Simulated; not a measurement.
**N vacancy in GaN**

What does a N vacancy cost in GaN, and how do its neighbours move? It is set in a cell of 48 host atoms, in the charges +2, +1, 0.

Computed with an electronic-structure code (DFT PBE, scalar-relativistic, plane waves, PAW, unless a step's input says otherwise).

1 further run of the same task is left out (set aside as unsound or not needed).

### Step 1. Starting point

It takes space group P6_3mc (No. 186, hexagonal). The conventional cell has a = 3.218 Å, b = 3.218 Å, c = 5.243 Å, α = 90.00°, β = 90.00°, γ = 120.00°. Ga (site symmetry 3m) is surrounded by 4 N at 1.97 to 1.98 Å. N (site symmetry 3m) is surrounded by 4 Ga at 1.97 to 1.98 Å.

As a file:

```cif
data_structure
_symmetry_space_group_name_H-M 'P6_3mc'
_symmetry_Int_Tables_number 186
_cell_length_a 3.2184
_cell_length_b 3.2184
_cell_length_c 5.2432
_cell_angle_alpha 90.000
_cell_angle_beta 90.000
_cell_angle_gamma 120.000
_cell_volume 47.03
loop_
_atom_site_label
_atom_site_type_symbol
_atom_site_symmetry_multiplicity
_atom_site_Wyckoff_symbol
_atom_site_fract_x
_atom_site_fract_y
_atom_site_fract_z
_atom_site_occupancy
Ga1 Ga 2 b 0.66667 0.33333 0.49913 1
N1 N 2 b 0.66667 0.33333 0.87587 1
```

It goes back to an entry of the Materials Project.

This cell was relaxed beforehand with the same method: volume 11.76 Å³/atom, gap on the mesh 1.71 eV.

The host's static dielectric tensor, from an earlier linear-response run, has a mean of 10.89.

The perfect supercell (rows 0 2 -1; 2 0 -1; -2 -2 -1 in vectors of this cell) comes from an earlier run at this level (48 atoms, E(σ→0) -100029.6060 eV, gap 1.71 eV on its own mesh).

### Step 2. Setting up the defect

The atom at (0.875, 0.041, 0.208) of the supercell is taken out. The other atoms start on their ideal sites. Its neighbours are 3 Ga at 1.97 Å, 1 Ga at 1.98 Å.

### Step 3. Relaxing the defect, charge 0

input.yaml reads:

```yaml
crystal:
  lattice:
    - [-3.218370816, 5.5743817707, -5.2431684095]
    - [6.4367416318, 1.0e-10, -5.2431684095]
    - [-3.2183708159, -5.5743817708, -5.2431684095]
  atoms:
    - { symbol: Ga, position: [0.000288379, 0.1669550456, 0.3336217123], spin: 0.25 }
    - { symbol: Ga, position: [0.6669550456, 0.3336217123, 0.500288379] }
    - { symbol: Ga, position: [0.3336217123, 0.000288379, 0.1669550456] }
    - { symbol: Ga, position: [0.1669550456, 0.8336217123, 0.500288379] }
    - { symbol: Ga, position: [0.8336217123, 0.500288379, 0.1669550456] }
    - { symbol: Ga, position: [0.500288379, 0.6669550456, 0.3336217123] }
    - { symbol: Ga, position: [0.1669550456, 0.3336217123, 0.000288379] }
    - { symbol: Ga, position: [0.8336217123, 0.000288379, 0.6669550456] }
    - { symbol: Ga, position: [0.500288379, 0.1669550456, 0.8336217123] }
    - { symbol: Ga, position: [0.000288379, 0.6669550456, 0.8336217123] }
    - { symbol: Ga, position: [0.6669550456, 0.8336217123, 0.000288379] }
    - { symbol: Ga, position: [0.3336217123, 0.500288379, 0.6669550456] }
    - { symbol: Ga, position: [0.000288379, 0.8336217123, 0.1669550456], spin: 0.25 }
    - { symbol: Ga, position: [0.6669550456, 0.000288379, 0.3336217123], spin: 0.25 }
    - { symbol: Ga, position: [0.3336217123, 0.6669550456, 0.000288379] }
    - { symbol: Ga, position: [0.1669550456, 0.500288379, 0.3336217123] }
    - { symbol: Ga, position: [0.8336217123, 0.1669550456, 0.000288379], spin: 0.25 }
    - { symbol: Ga, position: [0.500288379, 0.3336217123, 0.1669550456] }
    - { symbol: Ga, position: [0.1669550456, 0.000288379, 0.8336217123] }
    - { symbol: Ga, position: [0.8336217123, 0.6669550456, 0.500288379] }
    - { symbol: Ga, position: [0.500288379, 0.8336217123, 0.6669550456] }
    - { symbol: Ga, position: [0.000288379, 0.3336217123, 0.6669550456] }
    - { symbol: Ga, position: [0.6669550456, 0.500288379, 0.8336217123] }
    - { symbol: Ga, position: [0.3336217123, 0.1669550456, 0.500288379] }
    - { symbol: "N", position: [0.5413782877, 0.2080449544, 0.374711621] }
    - { symbol: "N", position: [0.2080449544, 0.874711621, 0.0413782877] }
    - { symbol: "N", position: [0.0413782877, 0.7080449544, 0.374711621] }
    - { symbol: "N", position: [0.7080449544, 0.374711621, 0.0413782877] }
    - { symbol: "N", position: [0.374711621, 0.5413782877, 0.2080449544] }
    - { symbol: "N", position: [0.0413782877, 0.2080449544, 0.874711621] }
    - { symbol: "N", position: [0.7080449544, 0.874711621, 0.5413782877] }
    - { symbol: "N", position: [0.374711621, 0.0413782877, 0.7080449544] }
    - { symbol: "N", position: [0.874711621, 0.5413782877, 0.7080449544] }
    - { symbol: "N", position: [0.5413782877, 0.7080449544, 0.874711621] }
    - { symbol: "N", position: [0.2080449544, 0.374711621, 0.5413782877] }
    - { symbol: "N", position: [0.2080449544, 0.0413782877, 0.374711621] }
    - { symbol: "N", position: [0.874711621, 0.2080449544, 0.5413782877] }
    - { symbol: "N", position: [0.5413782877, 0.874711621, 0.2080449544] }
    - { symbol: "N", position: [0.374711621, 0.7080449544, 0.5413782877] }
    - { symbol: "N", position: [0.0413782877, 0.374711621, 0.2080449544] }
    - { symbol: "N", position: [0.7080449544, 0.5413782877, 0.374711621] }
    - { symbol: "N", position: [0.374711621, 0.2080449544, 0.0413782877] }
    - { symbol: "N", position: [0.0413782877, 0.874711621, 0.7080449544] }
    - { symbol: "N", position: [0.7080449544, 0.0413782877, 0.874711621] }
    - { symbol: "N", position: [0.2080449544, 0.5413782877, 0.874711621] }
    - { symbol: "N", position: [0.874711621, 0.7080449544, 0.0413782877] }
    - { symbol: "N", position: [0.5413782877, 0.374711621, 0.7080449544] }
  host:
    lattice:
      - [3.2183708159, 0.0, 0.0]
      - [-1.609185408, 2.7871908854, 0.0]
      - [0.0, 0.0, 5.2431684095]
    atoms:
      - { symbol: Ga, position: [0.6666666667, 0.3333333333, 0.4991348631] }
      - { symbol: Ga, position: [0.3333333333, 0.6666666667, 0.9991348631] }
      - { symbol: "N", position: [0.6666666667, 0.3333333333, 0.8758651369] }
      - { symbol: "N", position: [0.3333333333, 0.6666666667, 0.3758651369] }
basis:
  ecutwfc: 420
  xc_grid: 2
kpoints:
  mp_grid: { grid: [1, 1, 1], shift: [0.0, 0.0, 0.0] }
hamiltonian:
  xc: pbe
scf:
  occupations: { method: gaussian, width: 0.01 }
output:
  forces: true
  stress: false
  eigenvalues: true
  populations: true
  charged_corrections:
    defect_position: [0.87471162, 0.04137829, 0.20804495]
    epsilon: [[10.4928, 0.0, 0.0], [0.0, 10.4928, 0.0], [0.0, 0.0, 11.6882]]
magnetization:
  spin_polarized: true
relax:
  adjacent_minimum: "off"
  f_tol: 0.025
  max_steps: 45
```

The run is started by

```bash
$ dft run input.yaml --threads 4 --pin off --max-ram 10240MiB --backend cpu --events-out ev --progress --plain --runs-dir out
```

Standard output, shortened:

```text
Warning: RAYON_NUM_THREADS=4 ignored (pool sized by the plan → 4); use --threads N
[...]
Pseudopotentials: kind: paw
Pseudopotential: Ga, paw, valence charge 13, recommended cutoff 420 eV (normal), Ga.paw
Pseudopotential: N, paw, valence charge 5, recommended cutoff 420 eV (normal), N.paw
Functional definition: PBE
[...]
Crystal: 47 atoms, lattice volume = 564.388 Å³
Basis set: ecut = 420 eV, 11057 PW (Γ), exchange–correlation on 120×120×120 points (8 copies of the dense FFT grid, shifted against one another)
Bands: 261, of which v1, the nominal top of the filled ones, is band 214 counted from 1 (213 counted from 0)
Symmetry: 3 space group operations
Space group: R3 (ITA 146), of the structure as read, at distance tolerance 8.3e-5 Å
[...]
spin-set hold released at iteration 7 (site moments contracting): the magnetisation degrees of freedom join the quasi-Newton model from the next iteration; the mixer history was flushed
[...]
relax step   1: F+E_penalty+E_count = -99642.74716644 eV  Δ(F+E_penalty+E_count) = +0.000e0 eV  max|allowed force component| = 5.557e-1 eV/Å  Δτ_max = 0.0000 Å  (12 SCF iters, dr2 threshold 1.56e-5 eV, accepted)
[...]
Starting moments: Σ|m| = 1 μB on 4 of 47 sites; this step starts from the density that it was given
[...]
spin=Collinear: Resta preconditioning applied to the charge; magnetization (m = ρ↑ − ρ↓) channel mixes plain (no charge-response kernel on spin).
[...]
SCF iter   3: F=—  HF=-99642.853235 eV  |F-HF|=—  |Δ(HF+E_count)|=   4.38e-4  Δρ=1.25e-4 (↑1.25e-4 ↓1.24e-4)  dr2=3.70e-4  dr2_m=3.80e-6  M=1.000 μB ∫|m|=1.123 μB  β_m=0.65  ethr=2.57e-6  ⟨swp⟩=2.0  Hψ=870  notcnv=0  defer=86
```

### Step 4. The output, continued: N vacancy (site b), charge +0, atoms relaxed at the host's cell

Output, continued, shortened:

```text
SCF iter   4: F=—  HF=-99642.853226 eV  |F-HF|=—  |Δ(HF+E_count)|=   9.64e-6  Δρ=5.43e-5 (↑5.36e-5 ↓5.43e-5)  dr2=8.78e-5  dr2_m=1.52e-7  M=1.000 μB ∫|m|=1.123 μB  β_m=0.75  ethr=8.66e-8  ⟨swp⟩=2.0  Hψ=861  notcnv=0  defer=86
[...]
relax step   2: F+E_penalty+E_count = -99642.85321557 eV  Δ(F+E_penalty+E_count) = -1.060e-1 eV  max|allowed force component| = 2.518e-1 eV/Å  Δτ_max = 0.0306 Å  (6 SCF iters, dr2 threshold 1.93e-5 eV, accepted)
[...]
  atom   1  Ga    -0.00000000    -0.00000000    -0.01043118
  atom   2  Ga    -0.00150662     0.00523137     0.00634083
  atom   3  Ga    -0.00276185    -0.00444848     0.00969150
  atom   4  Ga     0.00528381    -0.00131092     0.00634083
  atom   5  Ga    -0.00247157     0.00461608     0.00969150
  atom   6  Ga    -0.00122897     0.00468030    -0.00080882
  atom   7  Ga    -0.00377719    -0.00392046     0.00634083
  atom   8  Ga     0.00523343    -0.00016759     0.00969150
[...]
--- Band table (eV) ---
```

### Step 5. The output, continued: N vacancy (site b), charge +0, atoms relaxed at the host's cell

Output, continued, shortened:

```text
[...]
--- Relaxed structure (4 steps of the walk, 4 accepted, 0 SCFs on fresh bases) ---
  F+E_penalty+E_count = -99642.87928139 eV   max|allowed force component| = 1.043e-2 eV/Å
  atoms:
    - { symbol: Ga, position: [0.0026977603871776723, 0.16936442705384436, 0.336031093720511] }
    - { symbol: Ga, position: [0.6653586922925057, 0.33372721328505184, 0.5001043287554755] }
[...]
    34      N      5.7203     0.0121
    35      N      5.7148     0.0193
    36      N      5.7148     0.0193
    37      N      5.7160     0.0210
    38      N      5.7284     0.0232
    39      N      5.7148     0.0193
    40      N      5.7277     0.0221
    41      N      5.7277     0.0221
    42      N      5.7277     0.0221
    43      N      5.7160     0.0210
    44      N      5.7284     0.0232
    45      N      5.7160     0.0210
    46      N      5.7284     0.0232
  spilling = 0.001992 (of n_electrons = 427.000000)
```

Wall time 15 s (4 threads of Intel Xeon 6975P-C (Granite Rapids), shared host); peak memory 1.2 GiB.

Relaxation path:

```csv
step,energy from step 1 (eV/cell),largest force component (eV/Å)
1,0.0000,0.5557
2,-0.1061,0.2518
3,-0.1315,0.0321
4,-0.1321,0.0104
```

Step 1 is the start.

The atom that moved most is Ga1, by 0.04 Å.

The cell's moment is 1.00 μB; within the atoms' spheres the largest parts sit on no single atom.

### Step 6. Charge 0 again, with another moment

From the relaxed positions the run starts again with a total moment of 3 μB; the lower of the two states is kept.

input.yaml reads:

```yaml
crystal:
  lattice:
    - [-3.218370816, 5.5743817707, -5.2431684095]
    - [6.4367416318, 1.0e-10, -5.2431684095]
    - [-3.2183708159, -5.5743817708, -5.2431684095]
  atoms:
    - { symbol: Ga, position: [0.0026977604, 0.1693644271, 0.3360310937], spin: 0.75 }
    - { symbol: Ga, position: [0.6653586923, 0.3337272133, 0.5001043288] }
    - { symbol: Ga, position: [0.3353701541, 0.0021216403, 0.1661261808] }
    - { symbol: Ga, position: [0.1667709954, 0.832025359, 0.50039388] }
    - { symbol: Ga, position: [0.8327928475, 0.5020368208, 0.168788307] }
    - { symbol: Ga, position: [0.5002333821, 0.6665434492, 0.3341512361] }
    - { symbol: Ga, position: [0.1670605466, 0.3334376621, -0.0013079744] }
    - { symbol: Ga, position: [0.8354549737, -0.0005404858, 0.6687034875] }
    - { symbol: Ga, position: [0.4998767826, 0.1674845694, 0.8335667154] }
    - { symbol: Ga, position: [0.0008179028, 0.6669000488, 0.8332101159] }
    - { symbol: Ga, position: [0.6660841313, 0.8327507979, -0.0005825354] }
    - { symbol: Ga, position: [0.333969541, 0.5006362076, 0.6673028743] }
    - { symbol: Ga, position: [0.0018679189, 0.8320011367, 0.1662045433], spin: 0.75 }
    - { symbol: Ga, position: [0.6653344701, -0.0004621234, 0.3352012522], spin: 0.75 }
    - { symbol: Ga, position: [0.3326609459, 0.6665550909, 0.0001711778] }
    - { symbol: Ga, position: [0.1672653353, 0.4991776714, 0.3329758495] }
    - { symbol: Ga, position: [0.83287121, 0.1685345856, -0.0013321966], spin: 0.75 }
    - { symbol: Ga, position: [0.4993055783, 0.3345884821, 0.1659433739] }
    - { symbol: Ga, position: [0.1679218154, -0.0007232927, 0.8326389117] }
    - { symbol: Ga, position: [0.8326100406, 0.665972245, 0.5012551487] }
    - { symbol: Ga, position: [0.4998884243, 0.8335045111, 0.6659942792] }
    - { symbol: Ga, position: [-0.0003574838, 0.333932002, 0.6658443381] }
    - { symbol: Ga, position: [0.6668378445, 0.4993276125, 0.8332217576] }
    - { symbol: Ga, position: [0.3325110047, 0.1663091828, 0.5005986686] }
    - { symbol: "N", position: [0.5424853571, 0.2061102301, 0.3725963696] }
    - { symbol: "N", position: [0.2078306759, 0.8776319723, 0.043585112] }
    - { symbol: "N", position: [0.0392630363, 0.7091520237, 0.3727768968] }
    - { symbol: "N", position: [0.7102517786, 0.3744973426, 0.044298639] }
    - { symbol: "N", position: [0.3740372277, 0.542378536, 0.2081440443] }
    - { symbol: "N", position: [0.0394435634, 0.2059297029, 0.8758186904] }
    - { symbol: "N", position: [0.7109653056, 0.8769184453, 0.5411640092] }
    - { symbol: "N", position: [0.3757118693, 0.0414773776, 0.7073705611] }
    - { symbol: "N", position: [0.874810711, 0.5407038944, 0.7090452027] }
    - { symbol: "N", position: [0.5412859443, 0.707952611, 0.8746192776] }
    - { symbol: "N", position: [0.2077875294, 0.374454196, 0.5411208627] }
    - { symbol: "N", position: [0.2059466239, 0.0403225285, 0.3727492365] }
    - { symbol: "N", position: [0.8736558619, 0.2060825698, 0.5392799572] }
    - { symbol: "N", position: [0.5441934561, 0.8758390339, 0.208140793] }
    - { symbol: "N", position: [0.3748107341, 0.7084515351, 0.5410105585] }
    - { symbol: "N", position: [0.0394159031, 0.3726132906, 0.2069891952] }
    - { symbol: "N", position: [0.7075787238, 0.5414196921, 0.3757476512] }
    - { symbol: "N", position: [0.3747530254, 0.2090809845, 0.0409120571] }
    - { symbol: "N", position: [0.0424143178, 0.8742453905, 0.7080863588] }
    - { symbol: "N", position: [0.7091723672, 0.0414741263, 0.8775267894] }
    - { symbol: "N", position: [0.2076772251, 0.5414774007, 0.8751182017] }
    - { symbol: "N", position: [0.8748074597, 0.7108601228, 0.0425057005] }
    - { symbol: "N", position: [0.5417848684, 0.3743438918, 0.7081440674] }
  host:
    lattice:
      - [3.2183708159, 0.0, 0.0]
      - [-1.609185408, 2.7871908854, 0.0]
      - [0.0, 0.0, 5.2431684095]
    atoms:
      - { symbol: Ga, position: [0.6666666667, 0.3333333333, 0.4991348631] }
      - { symbol: Ga, position: [0.3333333333, 0.6666666667, 0.9991348631] }
      - { symbol: "N", position: [0.6666666667, 0.3333333333, 0.8758651369] }
      - { symbol: "N", position: [0.3333333333, 0.6666666667, 0.3758651369] }
basis:
  ecutwfc: 420
  xc_grid: 2
kpoints:
  mp_grid: { grid: [1, 1, 1], shift: [0.0, 0.0, 0.0] }
hamiltonian:
  xc: pbe
scf:
  occupations: { method: gaussian, width: 0.01 }
output:
  forces: true
  stress: false
  eigenvalues: true
  populations: true
  charged_corrections:
    defect_position: [0.87471162, 0.04137829, 0.20804495]
    epsilon: [[10.4928, 0.0, 0.0], [0.0, 10.4928, 0.0], [0.0, 0.0, 11.6882]]
magnetization:
  spin_polarized: true
relax:
  adjacent_minimum: "off"
  f_tol: 0.025
  max_steps: 45
```

The run is started by

```bash
$ dft run input.yaml --threads 4 --pin off --max-ram 10240MiB --backend cpu --events-out ev --progress --plain --runs-dir out
```

Standard output, shortened:

```text
Warning: RAYON_NUM_THREADS=4 ignored (pool sized by the plan → 4); use --threads N
[...]
Pseudopotentials: kind: paw
Pseudopotential: Ga, paw, valence charge 13, recommended cutoff 420 eV (normal), Ga.paw
Pseudopotential: N, paw, valence charge 5, recommended cutoff 420 eV (normal), N.paw
Functional definition: PBE
[...]
Crystal: 47 atoms, lattice volume = 564.388 Å³
[...]
Fermi energy:    11.344172 eV
[...]
--- Forces (eV/Å), atoms counted from 1 ---
  atom   1  Ga    -0.00000000     0.00000000    -0.01040415
  atom   2  Ga    -0.00149678     0.00523589     0.00632827
  atom   3  Ga    -0.00274048    -0.00444629     0.00966850
  atom   4  Ga     0.00528281    -0.00132170     0.00632827
  atom   5  Ga    -0.00248036     0.00459647     0.00966850
  atom   6  Ga    -0.00124193     0.00467520    -0.00082313
  atom   7  Ga    -0.00378603    -0.00391419     0.00632827
  atom   8  Ga     0.00522084    -0.00015018     0.00966850
[...]
```

### Step 7. The output, continued: N vacancy (site b), charge +0, atoms relaxed at the host's cell, started again with a moment of 3 muB

The log, continued, shortened:

```text
  atom  32  N      0.00120034     0.00562060    -0.00227405
  atom  33  N     -0.00546776    -0.00177078    -0.00227405
  atom  34  N      0.00000000     0.00000000     0.00205175
  atom  35  N      0.00000000     0.00000000     0.00389222
  atom  36  N      0.00049511     0.00220096     0.00130553
  atom  37  N     -0.00215364    -0.00067170     0.00130553
  atom  38  N      0.00059185     0.00064798     0.00146922
[...]
    34      N      5.7203     0.0121
    35      N      5.7148     0.0193
    36      N      5.7148     0.0193
    37      N      5.7160     0.0210
    38      N      5.7284     0.0232
    39      N      5.7148     0.0193
    40      N      5.7278     0.0221
    41      N      5.7278     0.0221
    42      N      5.7278     0.0221
    43      N      5.7160     0.0210
    44      N      5.7284     0.0232
    45      N      5.7160     0.0210
    46      N      5.7284     0.0232
  spilling = 0.001992 (of n_electrons = 427.000000)
```

Wall time 7.4 s (4 threads of Intel Xeon 6975P-C (Granite Rapids), shared host); peak memory 1.2 GiB.

Relaxation path:

```
step  energy from step 1 (eV/cell)  largest force component (eV/Å)
   1                        0.0000                          0.0104
   2                        0.0000                          0.0104
```

Step 1 is the start. Step 2 solves the same geometry again.

The cell's moment is 1.00 μB; within the atoms' spheres the largest parts sit on no single atom.

Both starts end within 3 meV of each other, with 1.00 and 1.00 μB.

### Step 8. Charge state +1

The start comes from the relaxed geometry of the nearest charge.

Changes to input.yaml since step 6:

```diff
@@ -6,3 +6,3 @@
   atoms:
-    - { symbol: Ga, position: [0.0026977604, 0.1693644271, 0.3360310937], spin: 0.75 }
+    - { symbol: Ga, position: [0.0026977604, 0.1693644271, 0.3360310937] }
     - { symbol: Ga, position: [0.6653586923, 0.3337272133, 0.5001043288] }
@@ -18,7 +18,7 @@
     - { symbol: Ga, position: [0.333969541, 0.5006362076, 0.6673028743] }
-    - { symbol: Ga, position: [0.0018679189, 0.8320011367, 0.1662045433], spin: 0.75 }
-    - { symbol: Ga, position: [0.6653344701, -0.0004621234, 0.3352012522], spin: 0.75 }
+    - { symbol: Ga, position: [0.0018679189, 0.8320011367, 0.1662045433] }
+    - { symbol: Ga, position: [0.6653344701, -0.0004621234, 0.3352012522] }
     - { symbol: Ga, position: [0.3326609459, 0.6665550909, 0.0001711778] }
     - { symbol: Ga, position: [0.1672653353, 0.4991776714, 0.3329758495] }
-    - { symbol: Ga, position: [0.83287121, 0.1685345856, -0.0013321966], spin: 0.75 }
+    - { symbol: Ga, position: [0.83287121, 0.1685345856, -0.0013321966] }
     - { symbol: Ga, position: [0.4993055783, 0.3345884821, 0.1659433739] }
@@ -63,2 +63,3 @@
       - { symbol: "N", position: [0.3333333333, 0.6666666667, 0.3758651369] }
+total_charge: 1
 basis:
@@ -76,3 +77,2 @@
   eigenvalues: true
-  populations: true
   charged_corrections:
@@ -80,4 +80,2 @@
     epsilon: [[10.4928, 0.0, 0.0], [0.0, 10.4928, 0.0], [0.0, 0.0, 11.6882]]
-magnetization:
-  spin_polarized: true
 relax:
```

The run is started by

```bash
$ dft run input.yaml --threads 4 --pin off --max-ram 10240MiB --backend cpu --events-out ev --progress --plain --runs-dir out
```

Standard output, shortened:

```text
Warning: RAYON_NUM_THREADS=4 ignored (pool sized by the plan → 4); use --threads N
[...]
Pseudopotentials: kind: paw
Pseudopotential: Ga, paw, valence charge 13, recommended cutoff 420 eV (normal), Ga.paw
Pseudopotential: N, paw, valence charge 5, recommended cutoff 420 eV (normal), N.paw
Functional definition: PBE
[...]
Crystal: 47 atoms, lattice volume = 564.388 Å³
[...]
Fermi energy:    10.163706 eV
[...]
--- Forces (eV/Å), atoms counted from 1 ---
  atom   1  Ga    -0.00000000     0.00000000    -0.00611787
  atom   2  Ga    -0.00454034     0.00043003    -0.00128055
  atom   3  Ga     0.00112777    -0.00476654     0.00034983
  atom   4  Ga     0.00264259     0.00371704    -0.00128055
  atom   5  Ga    -0.00469183     0.00140659     0.00034983
  atom   6  Ga    -0.00074826    -0.00187697    -0.00403621
  atom   7  Ga     0.00189775    -0.00414707    -0.00128055
  atom   8  Ga     0.00356406     0.00335995     0.00034983
[...]
```

### Step 9. The log goes on: N vacancy (site b), charge +1, atoms relaxed at the host's cell

The log, continued, shortened:

```text
  atom  17  Ga     0.00217097    -0.00070438     0.00270543
  atom  18  Ga    -0.00245456     0.00127518     0.00239076
  atom  19  Ga     0.00012294    -0.00276330     0.00239076
  atom  20  Ga     0.00233162     0.00148812     0.00239076
  atom  21  Ga    -0.00353453    -0.00742451     0.00230989
  atom  22  Ga     0.00391683     0.00154664    -0.00403894
  atom  23  Ga     0.00819708     0.00065126     0.00230989
[...]
    - { symbol: N, position: [0.04218007812839697, 0.8743219740036495, 0.7078729584015232] }
    - { symbol: N, position: [0.7090395991490139, 0.04131618300951534, 0.8769776606269006] }
    - { symbol: N, position: [0.20771580216187302, 0.5415994151553807, 0.8751210853814178] }
    - { symbol: N, position: [0.8746495163428487, 0.7103109939602339, 0.04237293248234719] }
    - { symbol: N, position: [0.5417877520480844, 0.37438246882853987, 0.7082660818220472] }
```

It took 6.1 s on 4 threads of Intel Xeon 6975P-C (Granite Rapids), shared host; peak memory 0.87 GiB.

Step by step:

```csv
step,energy from step 1 (eV/cell),largest force component (eV/Å)
1,0.0000,0.0655
2,-0.0037,0.0253
3,-0.0043,0.0114
```

Step 1 is the start.

The atom that moved most is Ga1, by 0.01 Å.

(Part 1 of 2 ends here.)
